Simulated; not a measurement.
# AlSiN: from a guess to a relaxed structure, part 3 of 4

Aim: relax a trial structure of AlSiN and see where it ends.

DFT PBE, scalar-relativistic, plane waves, PAW.

## (6) Second relaxation, mesh chosen anew

Contents of input.yaml:

```yaml
crystal:
  lattice:
    - [2.6928635223, 0.0, 0.0]
    - [0.0, 2.6928635223, 0.0]
    - [0.0, 0.0, 5.3559252667]
  atoms:
    - { symbol: Al, position: [0.0, 0.0, 0.0] }
    - { symbol: Si, position: [0.5, 0.5, 0.5] }
    - { symbol: "N", position: [0.5, 0.5, 0.0] }
basis:
  ecutwfc: 420
kpoints:
  mp_grid: { grid: [18, 18, 10] }
hamiltonian:
  xc: pbe
scf:
  occupations: { method: gaussian, width: 0.1 }
output:
  forces: true
  stress: true
  eigenvalues: true
  write_density: true
  write_potential: true
  elf: true
  volumetric_format: npy
relax:
  adjacent_minimum: "off"
  f_tol: 0.01
  max_steps: 80
  cell: { stress_tol: 0.05 }
```

The run is started by

```bash
$ dft run input.yaml --threads 1 --pin off --max-ram 2560MiB --backend cpu --events-out ev --progress --plain --runs-dir out
```

The program printed:

```text
Warning: RAYON_NUM_THREADS=1 ignored (pool sized by the plan → 1); use --threads N
Engine: dft, x86_64-unknown-linux-gnu
Pseudopotentials: kind: paw
Pseudopotential: Al, paw, valence charge 3, recommended cutoff 420 eV (normal), Al.paw
Pseudopotential: Si, paw, valence charge 4, recommended cutoff 420 eV (normal), Si.paw
Pseudopotential: N, paw, valence charge 5, recommended cutoff 420 eV (normal), N.paw
Functional definition: PBE
  parameter kappa = 0.804
  parameter beta = 0.06672455060314922
  exchange = pbe_x(kappa = kappa, mu = beta*pi^2/3)
  correlation = pbe_c(beta = beta)
Crystal: 3 atoms, lattice volume = 38.839 Å³
Basis set: ecut = 420 eV, 757 PW (Γ), exchange–correlation on 36×36×72 points (8 copies of the dense FFT grid, shifted against one another)
Bands: 10, of which v1, the nominal top of the filled ones, is band 6 counted from 1 (5 counted from 0)
Symmetry: 16 space group operations
Space group: P4/mmm (ITA 123), of the structure as read, at distance tolerance 3.4e-5 Å
k-points: 330 of 3240
Non-local potential: Al, projectors of the file, l = 0: 2, l = 1: 2, l = 2: 1
Non-local potential: Si, projectors of the file, l = 0: 2, l = 1: 2, l = 2: 2
Non-local potential: N, projectors of the file, l = 0: 2, l = 1: 2, l = 2: 1
PAW form: soft (Blöchl's): semilocal exchange-correlation on the pseudo side does not see the compensation charge
PAW one-centre angular grid: Al, 110 points (default); XC on 64 Gauss nodes
PAW one-centre angular grid: Si, 110 points (default); XC on 64 Gauss nodes
PAW one-centre angular grid: N, 110 points (default); XC on 64 Gauss nodes
Initial density: superposition of atomic densities (neutral atoms: chi_scale 0, normalization atom), corrected by the library's trained network
Initial wavefunctions: pseudopotential atomic-orbital guess
Functional: x = pbe(κ = 0.804, μ = 0.2195149727645171), c = pbe(β = 0.06672455060314922)
SCF iter   1: F=—  HF=-1557.729182 eV  |F-HF|=—  |Δ(HF+E_count)|=         —  Δρ=2.42e-3  dr2=2.16e-3  ethr=1.77e-3  ⟨swp⟩=5.3  Hψ=22811  notcnv=0
preconditioner: auto → none  [metal: Δε(μ)=0.023 eV  Ē_g=10.930 eV  σ=0.100 eV  W_gap=0.13  n_scr=2 (ndim 8)  ℏωp=20.6 eV  f_vac=0.000  D(μ)=0.74/eV (n_scr^D=2)  sad-step TF]
SCF iter   2: F=—  HF=-1557.729002 eV  |F-HF|=—  |Δ(HF+E_count)|=   1.80e-4  Δρ=1.26e-3  dr2=9.09e-4  ethr=1.80e-5  ⟨swp⟩=1.5  Hψ=6384  notcnv=0
SCF iter   3: F=—  HF=-1557.728778 eV  |F-HF|=—  |Δ(HF+E_count)|=   2.24e-4  Δρ=2.01e-4  dr2=2.06e-5  ethr=7.57e-6  ⟨swp⟩=2.8  Hψ=5478  notcnv=0
SCF iter   4: F=—  HF=-1557.728706 eV  |F-HF|=—  |Δ(HF+E_count)|=   7.25e-5  Δρ=3.70e-5  dr2=2.99e-7  ethr=1.71e-7  ⟨swp⟩=2.5  Hψ=5216  notcnv=0
iter 5 did not close the SCF: its close was put off for the readings that it lacked (scf_convergence_deferred on its scf_iter line)
SCF iter   5: F=-1557.728706 eV  HF=-1557.728706 eV  |F-HF|=4.76e-9  |Δ(HF+E_count)|=   7.60e-8  Δρ=4.74e-6  dr2=9.80e-9  ethr=2.49e-9  ⟨swp⟩=2.6  Hψ=5270  notcnv=0
SCF iter   6: F=-1557.728706 eV  HF=-1557.728706 eV  |F-HF|=1.91e-10  |Δ(HF+E_count)|=   1.84e-9  Δρ=1.22e-6  dr2=3.76e-10  ethr=8.16e-11  ⟨swp⟩=5.2  Hψ=16410  notcnv=0
the search or the solves at the SCF's close seem to have found levels that the self-consistency loop had missed (the run counts 2). By its estimate they hold under 1e-12 electrons; where the run keeps them, the occupations were computed again with them
SCF 1 converged in 6 iterations: F = -1557.728706 eV  dr2 = 3.76e-10
relax step   1: F+E_penalty+E_count = -1557.72870596 eV  Δ(F+E_penalty+E_count) = +0.000e0 eV  max|allowed force component| = 9.639e-30 eV/Å  Δτ_max = 0.0000 Å  P = -0.112 GPa  Ω = 38.839 Å³  (6 SCF iters, dr2 threshold 1.00e-7 eV, accepted)
Crystal: 3 atoms, lattice volume = 38.901 Å³
Initial density: handed on by an earlier stage of this run
Initial wavefunctions: those handed on with the density
iter 1 solved again at ethr=8.07e-8 eV; its pass at ethr=3.10e-3 eV (dr2=9.68e-6 eV) is discarded
SCF iter   1: F=—  HF=-1557.728825 eV  |F-HF|=—  |Δ(HF+E_count)|=         —  Δρ=1.27e-4  dr2=8.28e-6  ethr=8.07e-8  ⟨swp⟩=2.1  Hψ=24462  notcnv=0
preconditioner: auto → none  [metal: Δε(μ)=0.004 eV  Ē_g=10.920 eV  σ=0.100 eV  W_gap=0.02  n_scr=2 (ndim 8)  ℏωp=20.6 eV  f_vac=0.000  D(μ)=0.73/eV (n_scr^D=2)]
SCF iter   2: F=—  HF=-1557.728750 eV  |F-HF|=—  |Δ(HF+E_count)|=   7.47e-5  Δρ=4.79e-5  dr2=1.12e-6  ethr=6.90e-8  ⟨swp⟩=2.0  Hψ=4886  notcnv=0
iter 3 did not close the SCF: its close was put off for the readings that it lacked (scf_convergence_deferred on its scf_iter line)
SCF iter   3: F=-1557.728750 eV  HF=-1557.728750 eV  |F-HF|=3.30e-9  |Δ(HF+E_count)|=   1.07e-7  Δρ=8.36e-6  dr2=1.77e-8  ethr=9.33e-9  ⟨swp⟩=1.8  Hψ=4233  notcnv=0
iter 4 did not close the SCF: its close was put off for the readings that it lacked (scf_convergence_deferred on its scf_iter line)
SCF iter   4: F=-1557.728750 eV  HF=-1557.728750 eV  |F-HF|=2.43e-10  |Δ(HF+E_count)|=   3.41e-9  Δρ=1.33e-6  dr2=1.97e-10  ethr=1.47e-10  ⟨swp⟩=2.4  Hψ=5036  notcnv=0
iter 5 did not close the SCF: its close was put off for the readings that it lacked (scf_convergence_deferred on its scf_iter line)
SCF iter   5: F=-1557.728750 eV  HF=-1557.728750 eV  |F-HF|=6.59e-12  |Δ(HF+E_count)|=  2.64e-10  Δρ=1.75e-7  dr2=3.77e-12  ethr=1.64e-12  ⟨swp⟩=2.8  Hψ=5412  notcnv=0
SCF iter   6: F=-1557.728750 eV  HF=-1557.728750 eV  |F-HF|=9.09e-13  |Δ(HF+E_count)|=  7.50e-12  Δρ=1.35e-8  dr2=5.34e-14  ethr=1.00e-12  ⟨swp⟩=3.4  Hψ=12077  notcnv=0
SCF 2 converged in 6 iterations: F = -1557.728750 eV  dr2 = 5.34e-14
relax step   2: F+E_penalty+E_count = -1557.72875028 eV  Δ(F+E_penalty+E_count) = -4.432e-5 eV  max|allowed force component| = 3.287e-30 eV/Å  Δτ_max = 0.0000 Å  P = -0.122 GPa  Ω = 38.901 Å³  energy of the carried Pulay correction = -9.048e-5 eV  (6 SCF iters, dr2 threshold 1.95e-7 eV, accepted)
Crystal: 3 atoms, lattice volume = 39.062 Å³
Basis set: ecut = 420 eV, 767 PW (Γ), exchange–correlation on 36×36×72 points (8 copies of the dense FFT grid, shifted against one another)
iter 1 solved again at ethr=3.37e-6 eV; its pass at ethr=3.10e-3 eV (dr2=4.04e-4 eV) is discarded
SCF iter   1: F=—  HF=-1557.728927 eV  |F-HF|=—  |Δ(HF+E_count)|=         —  Δρ=8.30e-4  dr2=3.96e-4  ethr=3.37e-6  ⟨swp⟩=2.2  Hψ=24984  notcnv=0
preconditioner: auto → none  [metal: Δε(μ)=0.046 eV  Ē_g=10.912 eV  σ=0.100 eV  W_gap=0.25  n_scr=2 (ndim 8)  ℏωp=20.6 eV  f_vac=0.000  D(μ)=0.72/eV (n_scr^D=2)]
SCF iter   2: F=—  HF=-1557.728847 eV  |F-HF|=—  |Δ(HF+E_count)|=   8.01e-5  Δρ=2.65e-4  dr2=5.02e-5  ethr=3.30e-6  ⟨swp⟩=1.9  Hψ=4534  notcnv=0
SCF iter   3: F=—  HF=-1557.728756 eV  |F-HF|=—  |Δ(HF+E_count)|=   9.12e-5  Δρ=5.63e-5  dr2=1.08e-6  ethr=4.19e-7  ⟨swp⟩=1.8  Hψ=4301  notcnv=0
iter 4 did not close the SCF: its close was put off for the readings that it lacked (scf_convergence_deferred on its scf_iter line)
SCF iter   4: F=-1557.728756 eV  HF=-1557.728756 eV  |F-HF|=7.55e-9  |Δ(HF+E_count)|=   1.61e-7  Δρ=9.09e-6  dr2=7.20e-9  ethr=8.97e-9  ⟨swp⟩=2.2  Hψ=4956  notcnv=0
iter 5 did not close the SCF: its close was put off for the readings that it lacked (scf_convergence_deferred on its scf_iter line)
SCF iter   5: F=-1557.728756 eV  HF=-1557.728756 eV  |F-HF|=2.30e-10  |Δ(HF+E_count)|=   8.23e-9  Δρ=1.20e-6  dr2=1.48e-10  ethr=6.00e-11  ⟨swp⟩=2.3  Hψ=5284  notcnv=0
SCF iter   6: F=-1557.728756 eV  HF=-1557.728756 eV  |F-HF|=1.14e-12  |Δ(HF+E_count)|=  2.56e-10  Δρ=6.91e-8  dr2=1.39e-12  ethr=1.23e-12  ⟨swp⟩=3.6  Hψ=14275  notcnv=0
SCF 3 converged in 6 iterations: F = -1557.728756 eV  dr2 = 1.39e-12
relax step   3: F+E_penalty+E_count = -1557.72875572 eV  Δ(F+E_penalty+E_count) = -5.440e-6 eV  max|allowed force component| = 3.139e-30 eV/Å  Δτ_max = 0.0000 Å  P = +0.154 GPa  Ω = 39.062 Å³  energy of the carried Pulay correction = -3.008e-4 eV  (6 SCF iters, dr2 threshold 1.76e-7 eV, accepted)
Crystal: 3 atoms, lattice volume = 39.124 Å³
iter 1 solved again at ethr=4.17e-7 eV; its pass at ethr=3.10e-3 eV (dr2=5.00e-5 eV) is discarded
SCF iter   1: F=—  HF=-1557.728762 eV  |F-HF|=—  |Δ(HF+E_count)|=         —  Δρ=3.11e-4  dr2=5.09e-5  ethr=4.17e-7  ⟨swp⟩=1.0  Hψ=22066  notcnv=0
preconditioner: auto → none  [metal: Δε(μ)=0.037 eV  Ē_g=10.888 eV  σ=0.100 eV  W_gap=0.20  n_scr=2 (ndim 8)  ℏωp=20.6 eV  f_vac=0.000  D(μ)=0.72/eV (n_scr^D=2)]
SCF iter   2: F=—  HF=-1557.728669 eV  |F-HF|=—  |Δ(HF+E_count)|=   9.27e-5  Δρ=9.08e-5  dr2=5.76e-6  ethr=4.17e-7  ⟨swp⟩=2.0  Hψ=4717  notcnv=0
SCF iter   3: F=—  HF=-1557.728668 eV  |F-HF|=—  |Δ(HF+E_count)|=   1.71e-6  Δρ=2.18e-5  dr2=1.82e-7  ethr=4.80e-8  ⟨swp⟩=1.8  Hψ=4454  notcnv=0
iter 4 did not close the SCF: its close was put off for the readings that it lacked (scf_convergence_deferred on its scf_iter line)
SCF iter   4: F=-1557.728668 eV  HF=-1557.728668 eV  |F-HF|=5.29e-10  |Δ(HF+E_count)|=   4.82e-8  Δρ=2.80e-6  dr2=1.02e-9  ethr=1.52e-9  ⟨swp⟩=2.3  Hψ=5230  notcnv=0
iter 5 did not close the SCF: its close was put off for the readings that it lacked (scf_convergence_deferred on its scf_iter line)
SCF iter   5: F=-1557.728668 eV  HF=-1557.728668 eV  |F-HF|=4.55e-12  |Δ(HF+E_count)|=  7.03e-10  Δρ=2.11e-7  dr2=6.29e-12  ethr=8.50e-12  ⟨swp⟩=2.2  Hψ=4929  notcnv=0
SCF iter   6: F=-1557.728668 eV  HF=-1557.728668 eV  |F-HF|=6.82e-13  |Δ(HF+E_count)|=  5.68e-12  Δρ=1.89e-8  dr2=7.09e-14  ethr=1.00e-12  ⟨swp⟩=3.8  Hψ=12352  notcnv=0
SCF 4 converged in 6 iterations: F = -1557.728668 eV  dr2 = 7.09e-14
relax step   4: F+E_penalty+E_count = -1557.72866751 eV  Δ(F+E_penalty+E_count) = +8.821e-5 eV  max|allowed force component| = 3.287e-32 eV/Å  Δτ_max = 0.0000 Å  P = -0.073 GPa  Ω = 39.124 Å³  energy of the carried Pulay correction = -4.062e-4 eV  (6 SCF iters, dr2 threshold 1.15e-7 eV, accepted)
Crystal: 3 atoms, lattice volume = 39.092 Å³
iter 1 solved again at ethr=2.44e-8 eV; its pass at ethr=3.10e-3 eV (dr2=2.93e-6 eV) is discarded
SCF iter   1: F=—  HF=-1557.728806 eV  |F-HF|=—  |Δ(HF+E_count)|=         —  Δρ=8.20e-5  dr2=3.09e-6  ethr=2.44e-8  ⟨swp⟩=2.4  Hψ=23905  notcnv=0
preconditioner: auto → none  [metal: Δε(μ)=0.035 eV  Ē_g=10.897 eV  σ=0.100 eV  W_gap=0.20  n_scr=2 (ndim 8)  ℏωp=20.6 eV  f_vac=0.000  D(μ)=0.72/eV (n_scr^D=2)]
SCF iter   2: F=—  HF=-1557.728725 eV  |F-HF|=—  |Δ(HF+E_count)|=   8.08e-5  Δρ=2.52e-5  dr2=3.14e-7  ethr=2.44e-8  ⟨swp⟩=2.5  Hψ=5058  notcnv=0
iter 3 did not close the SCF: its close was put off for the readings that it lacked (scf_convergence_deferred on its scf_iter line)
SCF iter   3: F=-1557.728725 eV  HF=-1557.728725 eV  |F-HF|=7.20e-9  |Δ(HF+E_count)|=   8.09e-8  Δρ=6.20e-6  dr2=1.25e-8  ethr=2.61e-9  ⟨swp⟩=2.0  Hψ=4766  notcnv=0
iter 4 did not close the SCF: its close was put off for the readings that it lacked (scf_convergence_deferred on its scf_iter line)
SCF iter   4: F=-1557.728725 eV  HF=-1557.728725 eV  |F-HF|=2.80e-11  |Δ(HF+E_count)|=   1.84e-9  Δρ=6.97e-7  dr2=8.31e-11  ethr=1.04e-10  ⟨swp⟩=2.2  Hψ=5193  notcnv=0
iter 5 did not close the SCF: its close was put off for the readings that it lacked (scf_convergence_deferred on its scf_iter line)
SCF iter   5: F=-1557.728725 eV  HF=-1557.728725 eV  |F-HF|=4.55e-13  |Δ(HF+E_count)|=  4.80e-11  Δρ=5.42e-8  dr2=1.04e-12  ethr=1.00e-12  ⟨swp⟩=2.0  Hψ=4787  notcnv=0
SCF iter   6: F=-1557.728725 eV  HF=-1557.728725 eV  |F-HF|=6.82e-13  |Δ(HF+E_count)|=  2.27e-13  Δρ=9.30e-9  dr2=1.28e-14  ethr=1.00e-12  ⟨swp⟩=3.0  Hψ=11908  notcnv=0
SCF 5 converged in 6 iterations: F = -1557.728725 eV  dr2 = 1.28e-14
relax step   5: F+E_penalty+E_count = -1557.72872475 eV  Δ(F+E_penalty+E_count) = -5.724e-5 eV  max|allowed force component| = 4.930e-32 eV/Å  Δτ_max = 0.0000 Å  P = -0.001 GPa  Ω = 39.092 Å³  energy of the carried Pulay correction = -3.548e-4 eV  (6 SCF iters, accepted)
Basis set: ecut = 420 eV, 767 PW (Γ), exchange–correlation on 36×36×80 points (8 copies of the dense FFT grid, shifted against one another)
Initial wavefunctions: pseudopotential atomic-orbital guess (no wavefunctions were taken with the density)
iter 1 solved again at ethr=3.59e-8 eV; its pass at ethr=3.10e-3 eV (dr2=4.30e-6 eV) is discarded
SCF iter   1: F=—  HF=-1557.729210 eV  |F-HF|=—  |Δ(HF+E_count)|=         —  Δρ=4.19e-5  dr2=9.29e-8  ethr=3.59e-8  ⟨swp⟩=3.1  Hψ=32545  notcnv=0
preconditioner: auto → none  [metal: Δε(μ)=0.035 eV  Ē_g=10.897 eV  σ=0.100 eV  W_gap=0.19  n_scr=2 (ndim 8)  ℏωp=20.6 eV  f_vac=0.000  D(μ)=0.72/eV (n_scr^D=2)]
SCF iter   2: F=—  HF=-1557.729142 eV  |F-HF|=—  |Δ(HF+E_count)|=   6.88e-5  Δρ=2.04e-5  dr2=1.60e-8  ethr=7.74e-10  ⟨swp⟩=2.0  Hψ=5294  notcnv=0
SCF iter   3: F=—  HF=-1557.729142 eV  |F-HF|=—  |Δ(HF+E_count)|=   1.85e-7  Δρ=3.24e-6  dr2=7.15e-10  ethr=1.33e-10  ⟨swp⟩=2.0  Hψ=5163  notcnv=0
SCF iter   4: F=—  HF=-1557.729142 eV  |F-HF|=—  |Δ(HF+E_count)|=   4.61e-9  Δρ=4.84e-7  dr2=3.95e-11  ethr=5.96e-12  ⟨swp⟩=2.0  Hψ=5194  notcnv=0
iter 5 did not close the SCF: its close was put off for the readings that it lacked (scf_convergence_deferred on its scf_iter line)
SCF iter   5: F=-1557.729142 eV  HF=-1557.729142 eV  |F-HF|=6.82e-13  |Δ(HF+E_count)|=  4.46e-11  Δρ=7.03e-8  dr2=7.06e-13  ethr=1.00e-12  ⟨swp⟩=1.0  Hψ=3310  notcnv=0
SCF iter   6: F=-1557.729142 eV  HF=-1557.729142 eV  |F-HF|=4.55e-13  |Δ(HF+E_count)|=  1.36e-12  Δρ=1.06e-8  dr2=1.59e-14  ethr=1.00e-12  ⟨swp⟩=3.1  Hψ=11959  notcnv=0
SCF 6 converged in 6 iterations: F = -1557.729142 eV  dr2 = 1.59e-14
relax step   6: F+E_penalty+E_count = -1557.72914173 eV  Δ(F+E_penalty+E_count) = -4.170e-4 eV  max|allowed force component| = 1.068e-30 eV/Å  Δτ_max = 0.0000 Å  P = +0.015 GPa  Ω = 39.092 Å³  stress off target by 3.65e-2 GPa  SCF on the basis re-selected at this cell (its energy is not comparable with the rows above)  (6 SCF iters)
basis re-selected at this cell: Δ(F+E_penalty+E_count) = -4.170e-4 eV, ΔP = +0.016 GPa vs the last step (what re-selecting the basis moved, of the pressure what is left beyond the Pulay correction that the steps carried, after the strain that the cell walked since its last selection, with what the two solves' SCF thresholds leave and, on support functions, any second-order correction that the steps lacked; it is no measure of the basis error at this ecutwfc). The dense FFT grid was sized anew with the basis: this SCF ran on 18×18×40 points, the steps before it on 18×18×36, so part of this shift can come from that change (see relax.cell in the input reference). This SCF's stress stands 3.65e-2 GPa from its target on what of the cell is left free (relax.cell.stress_tol is 5.00e-2 GPa) and its largest allowed force component is 1.07e-30 eV/Å (relax.f_tol is 1.00e-2 eV/Å): within both
SCF converged after 6 iterations
Free energy (F): -1557.729142 eV
Harris-Foulkes:  -1557.729142 eV  (|F-HF|=4.55e-13)
Internal energy: -1557.725540 eV  (E = F + TS)
E sigma→0 (E₀):  -1557.727341 eV
Entropy (-TS):   -0.003601 eV (-1.200 meV/atom)
Fermi energy:    9.094593 eV
--- Per-component energies (eV) ---
  E_band       = 24.264024
  E_kinetic    = 197.741528
  E_local      = -309.358962  (includes V_loc(G=0)·N_el)
  E_nonlocal   = 80.660114
  E_hartree    = 116.870408
  E_xc         = -156.325412
  E_vxc        = -153.819032  (∫ρ·V_xc dr)
  E_paw        = -1106.800949  (= ΣΔE_a)
  E_vpaw       = -24.700548  (= ΣTr[D̂ρ^β])
  E_aug_tail   = 0.000107  (compensation charges beyond the density's cutoff)
  E_ewald      = -380.512375
  E_smearing   = -0.003601  (= −TS)
  E_closure    = -0.000000  (closes the sum)
  Σ components = -1557.729142   (vs F -1557.729142, Δ=0.00e0)
--- Forces (eV/Å), atoms counted from 1 ---
  atom   1  Al     0.00000000     0.00000000     0.00000000
  atom   2  Si    -0.00000000     0.00000000     0.00000000
  atom   3  N     -0.00000000    -0.00000000     0.00000000
  max |Σ_I F_I| component: 1.58e-30 eV/Å
--- Stress (GPa, compression-positive) ---
        0.003815       0.000000       0.000000
        0.000000       0.003815       0.000000
        0.000000       0.000000       0.036513
  P = ⅓ Tr σ = 0.0147 GPa (0.147 kbar)
--- Band table (eV; the first three rows and the last of 330) ---
  k-point 0: bands = ["-8.8570", "-1.4709", "1.3661", "6.0744", "6.0744", "10.1624", "11.8163", "15.1522", "16.1967", "16.1967"]
  k-point 1: bands = ["-8.8519", "-1.5910", "1.5954", "6.0750", "6.0750", "9.6243", "12.2311", "15.1852", "16.1699", "16.1699"]
  k-point 2: bands = ["-8.8386", "-1.8535", "2.1835", "6.0765", "6.0765", "8.6112", "12.8919", "15.2804", "16.1021", "16.1021"]
  k-point 329: bands = ["-5.3833", "1.4643", "1.4643", "4.9895", "7.0260", "7.0260", "9.2979", "10.2851", "10.5692", "12.7839"]
--- Relaxed structure (5 steps of the walk, 5 accepted, 1 SCFs on fresh bases) ---
  F+E_penalty+E_count = -1557.72914173 eV   max|allowed force component| = 1.068e-30 eV/Å   (the final SCF, on the basis selected at the relaxed cell)
  cell:  # Å, volume = 39.0919 Å³
    - [2.688590083555527, 3.1107406821136703e-35, 0.0]
    - [3.1107406821136703e-35, 2.688590083555527, 0.0]
    - [0.0, 0.0, 5.408005302688394]
  atoms:
    - { symbol: Al, position: [-3.352489474328964e-36, 7.449976609619918e-37, 0.0] }
    - { symbol: Si, position: [0.5, 0.5, 0.49999999999999994] }
    - { symbol: N, position: [0.5, 0.5, 0.0] }
```

Run time: 1.8 min. Hardware: 1 thread of Intel Xeon at 2.50GHz (Skylake/Cascade Lake), shared host; peak memory 0.46 GiB.

Relaxation path:

```
step  energy from step 1 (eV/cell)  largest force component (eV/Å)  pressure (GPa)  volume (Å³)
   1                        0.0000                          0.0000           -0.11        38.84
   2                        0.0000                          0.0000           -0.12        38.90
   3                        0.0000                          0.0000            0.15        39.06
   4                        0.0000                          0.0000           -0.07        39.12
   5                        0.0000                          0.0000            0.00        39.09
   6                       -0.0004                          0.0000            0.01        39.09
```

Step 1 is the start. Step 6 repeats the geometry before it on a plane-wave basis chosen anew for that cell, so its energy need not be comparable with the rows above.

|  | before | after | change |
| --- | --- | --- | --- |
| a (Å) | 2.693 | 2.689 | -0.2 % |
| b (Å) | 2.693 | 2.689 | -0.2 % |
| c (Å) | 5.356 | 5.408 | +1.0 % |
| volume (Å³/atom) | 12.95 | 13.03 | +0.7 % |
| shortest distance (Å) | 1.904 | 1.901 | -0.2 % |
| space group (0.01 Å) | P4/mmm | P4/mmm | same |

The run keeps the 16 symmetry operations of the start, so it could not have lowered the symmetry.

Density in a lattice plane of the grid's cell (edges 2.69 and 5.41 Å, at 0.500 of the third edge), which holds Si and N.

Values in e/Å³, 12 rows by 6 columns:
```
0.21 0.45 1.45 2.36 1.45 0.45
0.12 0.19 0.37 0.51 0.37 0.19
0.10 0.12 0.17 0.20 0.17 0.12
0.15 0.19 0.27 0.30 0.27 0.19
0.26 0.33 0.33 0.22 0.33 0.33
0.33 0.41 0.25 0.04 0.25 0.41
0.26 0.33 0.33 0.22 0.33 0.33
0.15 0.19 0.27 0.30 0.27 0.19
0.10 0.12 0.17 0.20 0.17 0.12
0.12 0.19 0.37 0.51 0.37 0.19
0.21 0.45 1.45 2.36 1.45 0.45
0.28 0.70 2.80 3.57 2.80 0.70
```
Columns run along the first of these edges and rows up along the second, over one cell in 6 and 12 even steps from the bottom left corner. Atoms in the plane (fractional): Si at (0.50, 0.50), N at (0.50, 0.00).

ELF in the same plane.

Ten even steps from ' ' (0.00) to '@' (0.84):
```
::==##@@@@++--++@@@@##==
..--**%%@@%%%%%%@@%%**--
..::==**####%%####**==::
....::--==========--::..
....::::::------::::::..
----====++++**++++====--
++**##################**
##%%@@%%##**++**##%%@@%%
@@@@@@%%**++**++**%%@@@@
@@@@@@%%****%%****%%@@@@
@@@@@@%%**++**++**%%@@@@
##%%@@%%##**++**##%%@@%%
++**##################**
----====++++**++++====--
....::::::------::::::..
....::--==========--::..
..::==**####%%####**==::
..--**%%@@%%%%%%@@%%**--
::==##@@@@++--++@@@@##==
::==%%@@%%--  --%%@@%%==
```
Columns run along the first of these edges and rows up along the second, over one cell in 12 and 20 even steps from the bottom left corner. Atoms in the plane (fractional): Si at (0.50, 0.50), N at (0.50, 0.00).

Both are smooth fields of the valence electrons: close to the nuclei they are not physical.

Maxima of ELF outside the ion cores: 0.87 on the N–Al line, 0.7 Å from N; 0.85 on the Si–Si line, 1.0 Å from Si.

[end of part 3 of 4]
